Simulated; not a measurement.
# Ti2O3: tests of the settings, part 2 of 2

The task, for Ti2O3: test the smearing width on a coarse mesh, then test the ratio of density to wavefunction cutoff, then make a cell with atoms moved and axes strained at random.

DFT PBEsol, scalar-relativistic, plane waves, PAW. The steps go on from the part before.

**8. Ratio of density to wavefunction cutoff: 2**

Input file input.yaml:

```yaml
crystal:
  lattice:
    - [2.5745011249, 1.4863889175, 4.54733]
    - [-2.5745011249, 1.4863889175, 4.54733]
    - [0.0, -2.972777835, 4.54733]
  atoms:
    - { symbol: Ti, position: [0.845, 0.845, 0.845] }
    - { symbol: Ti, position: [0.655, 0.655, 0.655] }
    - { symbol: Ti, position: [0.155, 0.155, 0.155] }
    - { symbol: Ti, position: [0.345, 0.345, 0.345] }
    - { symbol: O, position: [0.067, 0.433, 0.75] }
    - { symbol: O, position: [0.75, 0.067, 0.433] }
    - { symbol: O, position: [0.433, 0.75, 0.067] }
    - { symbol: O, position: [0.933, 0.567, 0.25] }
    - { symbol: O, position: [0.25, 0.933, 0.567] }
    - { symbol: O, position: [0.567, 0.25, 0.933] }
basis:
  ecutwfc: 420
  ecutrho_ratio: 2
kpoints:
  mp_grid: { grid: [12, 12, 12] }
hamiltonian:
  xc: pbesol
scf:
  occupations: { method: gaussian, width: 0.1 }
output:
  forces: true
  stress: true
  eigenvalues: true
```

The run is started by

```bash
$ dft run input.yaml --threads 2 --pin off --max-ram 5120MiB --backend cpu --events-out ev --progress --plain --runs-dir out
```

What it wrote, shortened:

```text
Warning: basis.ecutrho_ratio = 2 (ecutrho = 840 eV) is below the records' recommended 1680 eV
settings of this run that can trade accuracy for cost: basis.ecutrho_ratio < 4. Do not mix this run's numbers with those of runs without the same settings; the input reference describes each key
Warning: RAYON_NUM_THREADS=2 ignored (pool sized by the plan → 2); use --threads N
[...]
Pseudopotentials: kind: paw
Pseudopotential: Ti, paw, valence charge 12, recommended cutoff 420 eV (normal), Ti.paw
Pseudopotential: O, paw, valence charge 6, recommended cutoff 420 eV (normal), O.paw
Functional definition: PBEsol
[...]
Crystal: 10 atoms, lattice volume = 104.408 Å³
Basis set: ecut = 420 eV, 2019 PW (Γ), exchange–correlation on 64×64×64 points (8 copies of the dense FFT grid, shifted against one another)
Bands: 52, of which v1, the nominal top of the filled ones, is band 42 counted from 1 (41 counted from 0)
Symmetry: 12 space group operations
[...]
Free energy (F): -13275.262171 eV
[...]
E sigma→0 (E₀):  -13275.254930 eV
Entropy (-TS):   -0.014482 eV (-1.448 meV/atom)
Fermi energy:    13.261770 eV
[...]
--- Forces (eV/Å), atoms counted from 1 ---
  atom   1  Ti     0.00000000     0.00000000     0.03442125
  atom   2  Ti     0.00000000    -0.00000000    -0.03442125
  atom   3  Ti    -0.00000000    -0.00000000    -0.03442125
  atom   4  Ti    -0.00000000     0.00000000     0.03442125
  atom   5  O     -0.29086568    -0.00000000    -0.00000000
  atom   6  O      0.14543284    -0.25189707     0.00000000
  atom   7  O      0.14543284     0.25189707    -0.00000000
  atom   8  O      0.29086568     0.00000000     0.00000000
[...]
--- Stress (GPa, compression-positive) ---
       -8.062958      -0.000000      -0.000000
       -0.000000      -8.062958       0.000000
       -0.000000       0.000000      -1.697850
  P = ⅓ Tr σ = -5.9413 GPa (-59.413 kbar)
--- Band table (eV; the first three rows and the last of 189) ---
[...]
settings of this run that can trade accuracy for cost: basis.ecutrho_ratio < 4. Do not mix this run's numbers with those of runs without the same settings; the input reference describes each key
```

It took 73 s on 2 threads of Intel Xeon at 2.50GHz (Skylake/Cascade Lake), shared host; peak memory 1 GiB.

Read-out: -1327.5255 eV/atom at zero smearing, pressure -5.94 GPa, largest force 0.291 eV/Å and no gap on the mesh. The log warns that the cutoff lies under the recommended one.

**9. Ratio of density to wavefunction cutoff set to 3**

Edit input.yaml of step 8 so:

```diff
@@ -18,3 +18,3 @@
   ecutwfc: 420
-  ecutrho_ratio: 2
+  ecutrho_ratio: 3
 kpoints:
```

The run is started by

```bash
$ dft run input.yaml --threads 2 --pin off --max-ram 5120MiB --backend cpu --events-out ev --progress --plain --runs-dir out
```

What it wrote, shortened:

```text
Warning: basis.ecutrho_ratio = 3 (ecutrho = 1260 eV) is below the records' recommended 1680 eV
settings of this run that can trade accuracy for cost: basis.ecutrho_ratio < 4. Do not mix this run's numbers with those of runs without the same settings; the input reference describes each key
Warning: RAYON_NUM_THREADS=2 ignored (pool sized by the plan → 2); use --threads N
[...]
Pseudopotentials: kind: paw
Pseudopotential: Ti, paw, valence charge 12, recommended cutoff 420 eV (normal), Ti.paw
Pseudopotential: O, paw, valence charge 6, recommended cutoff 420 eV (normal), O.paw
Functional definition: PBEsol
[...]
Crystal: 10 atoms, lattice volume = 104.408 Å³
Basis set: ecut = 420 eV, 2019 PW (Γ), exchange–correlation on 72×72×72 points (8 copies of the dense FFT grid, shifted against one another)
Bands: 52, of which v1, the nominal top of the filled ones, is band 42 counted from 1 (41 counted from 0)
Symmetry: 12 space group operations
[...]
Free energy (F): -13275.235838 eV
[...]
E sigma→0 (E₀):  -13275.228597 eV
Entropy (-TS):   -0.014482 eV (-1.448 meV/atom)
Fermi energy:    13.261505 eV
[...]
--- Forces (eV/Å), atoms counted from 1 ---
  atom   1  Ti     0.00000000     0.00000000     0.03424584
  atom   2  Ti     0.00000000    -0.00000000    -0.03424584
  atom   3  Ti    -0.00000000    -0.00000000    -0.03424584
  atom   4  Ti    -0.00000000     0.00000000     0.03424584
  atom   5  O     -0.29886030    -0.00000000    -0.00000000
  atom   6  O      0.14943015    -0.25882061     0.00000000
  atom   7  O      0.14943015     0.25882061    -0.00000000
  atom   8  O      0.29886030     0.00000000     0.00000000
[...]
--- Stress (GPa, compression-positive) ---
       -8.653984      -0.000000      -0.000000
       -0.000000      -8.653984       0.000000
       -0.000000       0.000000      -2.209224
  P = ⅓ Tr σ = -6.5057 GPa (-65.057 kbar)
--- Band table (eV; the first three rows and the last of 189) ---
[...]
settings of this run that can trade accuracy for cost: basis.ecutrho_ratio < 4. Do not mix this run's numbers with those of runs without the same settings; the input reference describes each key
```

Run time: 96 s. Hardware: 2 threads of Intel Xeon at 2.50GHz (Skylake/Cascade Lake), shared host; peak memory 1 GiB.

This run gives -1327.5229 eV/atom at zero smearing, pressure -6.51 GPa, largest force 0.299 eV/Å and no gap on the mesh. The log warns that the cutoff lies under the recommended one.

**10. Ratio of density to wavefunction cutoff: 9**

Edit input.yaml of step 9 so:

```diff
@@ -18,3 +18,3 @@
   ecutwfc: 420
-  ecutrho_ratio: 3
+  ecutrho_ratio: 9
 kpoints:
```

The run is started by

```bash
$ dft run input.yaml --threads 2 --pin off --max-ram 5120MiB --backend cpu --events-out ev --progress --plain --runs-dir out
```

What it wrote, shortened:

```text
Warning: RAYON_NUM_THREADS=2 ignored (pool sized by the plan → 2); use --threads N
[...]
Pseudopotentials: kind: paw
Pseudopotential: Ti, paw, valence charge 12, recommended cutoff 420 eV (normal), Ti.paw
Pseudopotential: O, paw, valence charge 6, recommended cutoff 420 eV (normal), O.paw
Functional definition: PBEsol
[...]
Crystal: 10 atoms, lattice volume = 104.408 Å³
Basis set: ecut = 420 eV, 2019 PW (Γ), exchange–correlation on 120×120×120 points (8 copies of the dense FFT grid, shifted against one another)
Bands: 52, of which v1, the nominal top of the filled ones, is band 42 counted from 1 (41 counted from 0)
Symmetry: 12 space group operations
Space group: R-3c (ITA 167), of the structure as read, at distance tolerance 4.7e-5 Å
k-points: 189 of 1728
[...]
SCF iter   1: F=—  HF=-13275.306077 eV  |F-HF|=—  |Δ(HF+E_count)|=         —  Δρ=1.80e-2  dr2=2.56e-1  ethr=1.77e-3  ⟨swp⟩=4.6  Hψ=36220  notcnv=0
[...]
SCF converged after 6 iterations
Free energy (F): -13275.236730 eV
[...]
E sigma→0 (E₀):  -13275.229489 eV
Entropy (-TS):   -0.014481 eV (-1.448 meV/atom)
Fermi energy:    13.261525 eV
[...]
--- Forces (eV/Å), atoms counted from 1 ---
  atom   1  Ti     0.00000000     0.00000000     0.03408283
  atom   2  Ti     0.00000000    -0.00000000    -0.03408283
  atom   3  Ti    -0.00000000    -0.00000000    -0.03408283
  atom   4  Ti    -0.00000000     0.00000000     0.03408283
  atom   5  O     -0.29897239    -0.00000000    -0.00000000
  atom   6  O      0.14948619    -0.25891768     0.00000000
  atom   7  O      0.14948619     0.25891768    -0.00000000
  atom   8  O      0.29897239     0.00000000     0.00000000
[...]
--- Stress (GPa, compression-positive) ---
       -8.637618      -0.000000      -0.000000
       -0.000000      -8.637618       0.000000
       -0.000000       0.000000      -2.195681
  P = ⅓ Tr σ = -6.4903 GPa (-64.903 kbar)
--- Band table (eV; the first three rows and the last of 189) ---
[...]
```

Wall time 55 s (2 threads of Intel Xeon at 2.50GHz (Skylake/Cascade Lake), shared host); peak memory 1.1 GiB.

Result: -1327.5229 eV/atom at zero smearing, pressure -6.49 GPa, largest force 0.299 eV/Å and no gap on the mesh.

**11. Summary: the ratio of density to wavefunction cutoff**

Energies are per atom, extrapolated to zero smearing, and count from the run at 9. Pressure is positive in compression.

```
ratio  ΔE (meV/atom)  pressure (GPa)  largest change of a force component (eV/Å)  SCF cycles  CPU time
    2          -2.54           -5.94                                       0.008           6   2.4 min
    3           0.09           -6.51                                       0.000           7   3.1 min
    9           0.00           -6.49                                       0.000           6   1.8 min
```

CPU times come from a shared host, so they are rough.

For the ratio of density to wavefunction cutoff, the energy stays within 1 meV/atom of the reference from 3 on. That is measured against the best run here, which may itself be short of the limit. Forces stay within 0.01 eV/Å of the reference from 2 on.

**12. A displaced cell, for forces**

Input file input.yaml:

```yaml
crystal:
  lattice:
    - [2.5048694547, 1.3909779792, 4.587690836]
    - [-2.612014723, 1.497801909, 4.6134342301]
    - [0.0389396028, -3.0306725, 4.6469430697]
  atoms:
    - { symbol: Ti, position: [0.8442789705, 0.7946684755, 0.8710065753] }
    - { symbol: Ti, position: [0.6600924666, 0.6461837645, 0.6280782361] }
    - { symbol: Ti, position: [0.183352576, 0.1635371015, 0.0859285907] }
    - { symbol: Ti, position: [0.3516242838, 0.3215700322, 0.3733907778] }
    - { symbol: O, position: [0.0896708335, 0.4026529071, 0.7482732481] }
    - { symbol: O, position: [0.744652207, 0.0662776196, 0.4191221625] }
    - { symbol: O, position: [0.4298262034, 0.7591433096, 0.0658085934] }
    - { symbol: O, position: [0.9473893328, 0.5309246867, 0.278578643] }
    - { symbol: O, position: [0.2818636496, 0.9656852321, 0.5470908533] }
    - { symbol: O, position: [0.5594612656, 0.2720405995, 0.9136238756] }
basis:
  ecutwfc: 420
kpoints:
  mp_grid: { grid: [8, 8, 8] }
hamiltonian:
  xc: pbesol
scf:
  occupations: { method: gaussian, width: 0.1 }
output:
  forces: true
  stress: true
  eigenvalues: true
```

The run is started by

```bash
$ dft run input.yaml --threads 2 --pin off --max-ram 5120MiB --backend cpu --events-out ev --progress --plain --runs-dir out
```

What it wrote, shortened:

```text
Warning: RAYON_NUM_THREADS=2 ignored (pool sized by the plan → 2); use --threads N
[...]
Pseudopotentials: kind: paw
Pseudopotential: Ti, paw, valence charge 12, recommended cutoff 420 eV (normal), Ti.paw
Pseudopotential: O, paw, valence charge 6, recommended cutoff 420 eV (normal), O.paw
Functional definition: PBEsol
[...]
Crystal: 10 atoms, lattice volume = 105.640 Å³
Basis set: ecut = 420 eV, 2067 PW (Γ), exchange–correlation on 80×80×80 points (8 copies of the dense FFT grid, shifted against one another)
Bands: 52, of which v1, the nominal top of the filled ones, is band 42 counted from 1 (41 counted from 0)
Symmetry: 1 space group operations
Space group: P1 (ITA 1), of the structure as read, at distance tolerance 4.7e-5 Å
k-points: 260 of 512 (time reversal used)
[...]
SCF converged after 8 iterations
Free energy (F): -13273.180832 eV
[...]
E sigma→0 (E₀):  -13273.165077 eV
Entropy (-TS):   -0.031511 eV (-3.151 meV/atom)
Fermi energy:    13.210525 eV
[...]
--- Forces (eV/Å), atoms counted from 1 ---
  atom   1  Ti    -0.80218052     1.63233325     1.38361811
  atom   2  Ti    -0.73002493    -0.88691421     1.46265493
  atom   3  Ti    -0.12364985    -3.32788577     3.10900446
  atom   4  Ti    -0.51104851     2.93150782    -0.25132882
  atom   5  O     -2.36725244     1.18843461    -0.83714636
  atom   6  O      1.89091132    -0.02461224     1.35685138
  atom   7  O      1.16917420    -0.48166215    -1.25393624
  atom   8  O      0.33686507     1.70870079    -1.65417611
[...]
--- Stress (GPa, compression-positive) ---
        7.235624       1.740754       0.969507
        1.740757       0.847953      -1.761179
        0.969504      -1.761177       4.295208
  P = ⅓ Tr σ = 4.1263 GPa (41.263 kbar)
--- Band table (eV; the first three rows and the last of 260) ---
[...]
```

Wall time 2 min (2 threads of Intel Xeon at 2.50GHz (Skylake/Cascade Lake), shared host); peak memory 1.2 GiB.

The change: all atoms moved at random (spread 0.1 Å), cell strained at random (1 %), on a 8×8×8 mesh.

Result: -1327.3165 eV/atom at zero smearing, pressure 4.13 GPa, largest force 4.556 eV/Å and no gap on the mesh.

**13. Outcome**

The summary covers parts 1 to 2.

| quantity | value |
| --- | --- |
| largest energy shift, smearing width on a coarse mesh | 2.81 meV/atom at Gaussian 0.4 |
| ratio of density to wavefunction cutoff: within 10 and 1 meV/atom of 9 from | 2; 3 |
| displaced cell | pressure 4.1 GPa, no gap on the mesh |

What this shows: The free energy moves by up to 14.2 meV/atom (Gaussian 0.4), the energy extrapolated to zero width by up to 2.81. For the widths that shift F most, the extrapolation takes out most of the shift. For the ratio of density to wavefunction cutoff, the energy stays within 1 meV/atom of the reference from 3 on. That is measured against the best run here, which may itself be short of the limit. The settings are coarse, so take the values as rough. The final runs have no spin polarisation, so a magnetic state may lie lower.
